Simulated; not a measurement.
**Molecular dynamics of Al4Tl4F15, charge +1**

The input (input.yaml):

```yaml
accuracy: low
crystal:
  lattice:
    - [7.37664, 0.0, 0.0]
    - [0.0, 7.37664, 0.0]
    - [0.0, 0.0, 6.49332]
  atoms:
    - { symbol: Al, position: [0.25, 0.25, 0.5] }
    - { symbol: Tl, position: [0.0, 0.0, 0.0] }
    - { symbol: F, position: [0.25, 0.0, 0.5] }
    - { symbol: F, position: [0.0, 0.25, 0.5] }
    - { symbol: F, position: [0.25, 0.25, 0.79] }
    - { symbol: Al, position: [0.25, 0.75, 0.5] }
    - { symbol: Tl, position: [0.0, 0.5, 0.0] }
    - { symbol: F, position: [0.25, 0.5, 0.5] }
    - { symbol: F, position: [0.0, 0.75, 0.5] }
    - { symbol: F, position: [0.25, 0.75, 0.21] }
    - { symbol: F, position: [0.25, 0.75, 0.79] }
    - { symbol: Al, position: [0.75, 0.25, 0.5] }
    - { symbol: Tl, position: [0.5, 0.0, 0.0] }
    - { symbol: F, position: [0.75, 0.0, 0.5] }
    - { symbol: F, position: [0.5, 0.25, 0.5] }
    - { symbol: F, position: [0.75, 0.25, 0.21] }
    - { symbol: F, position: [0.75, 0.25, 0.79] }
    - { symbol: Al, position: [0.75, 0.75, 0.5] }
    - { symbol: Tl, position: [0.5, 0.5, 0.0] }
    - { symbol: F, position: [0.75, 0.5, 0.5] }
    - { symbol: F, position: [0.5, 0.75, 0.5] }
    - { symbol: F, position: [0.75, 0.75, 0.21] }
    - { symbol: F, position: [0.75, 0.75, 0.79] }
total_charge: 1
basis:
  ecutwfc: 420.0
kpoints:
  mp_grid: { grid: [1, 1, 2] }
hamiltonian:
  xc: pbe
scf:
  occupations: { method: fermi_dirac, width: 0.05 }
  lower_state_search: "off"
md:
  timestep: 3.0
  n_steps: 170
  ensemble: nvt_langevin
  temperature: 500.0
  initial_velocities: maxwell_boltzmann
  seed: 406465
  friction: 0.005
```

Command:

```bash
$ dft run input.yaml --threads 1 --pin off --max-ram 3072MiB --backend cpu --events-out ev --progress --plain --runs-dir out
```

It starts from an unrelaxed structure (largest force component 4.36 eV/Å).

Output, in part (step lines):

```
md step     0: t =     0.00 fs  T =   478.3 K  F+E_penalty+E_count = -60081.49640386 eV  E_kin = 1.421860 eV  (11 SCF iters)
md step     1: t =     3.00 fs  T =   585.8 K  F+E_penalty+E_count = -60081.66977606 eV  E_kin = 1.741504 eV  (9 SCF iters)
md step     2: t =     6.00 fs  T =   665.4 K  F+E_penalty+E_count = -60081.89106501 eV  E_kin = 1.978344 eV  (9 SCF iters)
md step     3: t =     9.00 fs  T =   729.3 K  F+E_penalty+E_count = -60082.10229286 eV  E_kin = 2.168138 eV  (10 SCF iters)
md step     4: t =    12.00 fs  T =   735.0 K  F+E_penalty+E_count = -60082.25316754 eV  E_kin = 2.185127 eV  (10 SCF iters)
md step     5: t =    15.00 fs  T =   744.7 K  F+E_penalty+E_count = -60082.31526719 eV  E_kin = 2.213927 eV  (7 SCF iters)
md step     6: t =    18.00 fs  T =   738.9 K  F+E_penalty+E_count = -60082.26550397 eV  E_kin = 2.196844 eV  (7 SCF iters)
md step     7: t =    21.00 fs  T =   644.1 K  F+E_penalty+E_count = -60082.12162055 eV  E_kin = 1.915020 eV  (7 SCF iters)
[... lines left out ...]
md step   170: t =   510.00 fs  T =   496.7 K  F+E_penalty+E_count = -60081.49908997 eV  E_kin = 1.476555 eV  (9 SCF iters)
```

The steps, from the saved trajectory:

```
time (fs)  T (K)  potential energy less start (eV)
      0.0    478                             0.000
     15.0    745                            -0.819
     30.0    537                            -0.258
     45.0    390                             0.112
     60.0    394                             0.078
     75.0    625                            -0.531
     90.0    592                            -0.460
    105.0    437                             0.097
    120.0    433                            -0.061
    135.0    429                             0.152
    150.0    519                             0.006
    165.0    537                            -0.124
    180.0    545                            -0.126
    195.0    558                            -0.094
    210.0    455                             0.345
    225.0    447                             0.284
    240.0    487                             0.306
    255.0    521                             0.276
    270.0    545                             0.120
    285.0    707                            -0.257
    300.0    666                            -0.252
    315.0    517                            -0.090
    330.0    586                            -0.352
    345.0    461                            -0.147
    360.0    515                            -0.333
    375.0    530                            -0.440
    390.0    438                            -0.078
    405.0    495                            -0.094
    420.0    495                            -0.176
    435.0    541                            -0.082
    450.0    568                            -0.189
    465.0    514                            -0.012
    480.0    494                            -0.124
    495.0    412                             0.129
    510.0    497                            -0.003
```

All steps were run. A run of 0.51 ps of so small a system gives no equilibrium averages. Limits of this set-up: coarse k mesh, low accuracy level, charged cell in a uniform background, uncorrected.

Mean squared displacements from the first frame to the last, about the centre of mass: Al 0.09 Å², Tl 0.25 Å², F 0.14 Å².

Last frame:

```xyz
23
Lattice="7.3766 0.0000 0.0000 0.0000 7.3766 0.0000 0.0000 0.0000 6.4933" Properties=species:S:1:pos:R:3
Al 1.832 1.920 3.461
Tl -0.011 0.196 0.483
F 1.969 0.217 2.830
F -0.007 2.041 2.982
F 1.387 1.597 5.122
Al 2.194 5.524 2.943
Tl 0.110 4.003 -0.693
F 1.859 3.631 3.127
F 0.348 5.650 2.943
F 2.356 5.245 1.138
F 2.222 5.644 4.758
Al 5.437 1.970 3.242
Tl 3.911 -0.102 -0.179
F 5.613 0.192 2.835
F 3.680 1.970 3.443
F 5.446 1.992 1.417
F 5.599 1.654 4.968
Al 5.799 5.733 3.018
Tl 3.714 3.325 -0.129
F 5.697 3.908 3.527
F 3.917 5.852 3.082
F 5.680 5.380 1.321
F 5.911 5.885 4.761
```

Time of the run: 11 min on 1 thread of Intel(R) Xeon(R) Platinum 8259CL CPU @ 2.50GHz (Skylake/Cascade Lake) (shared host), peak memory 0.68 GiB.
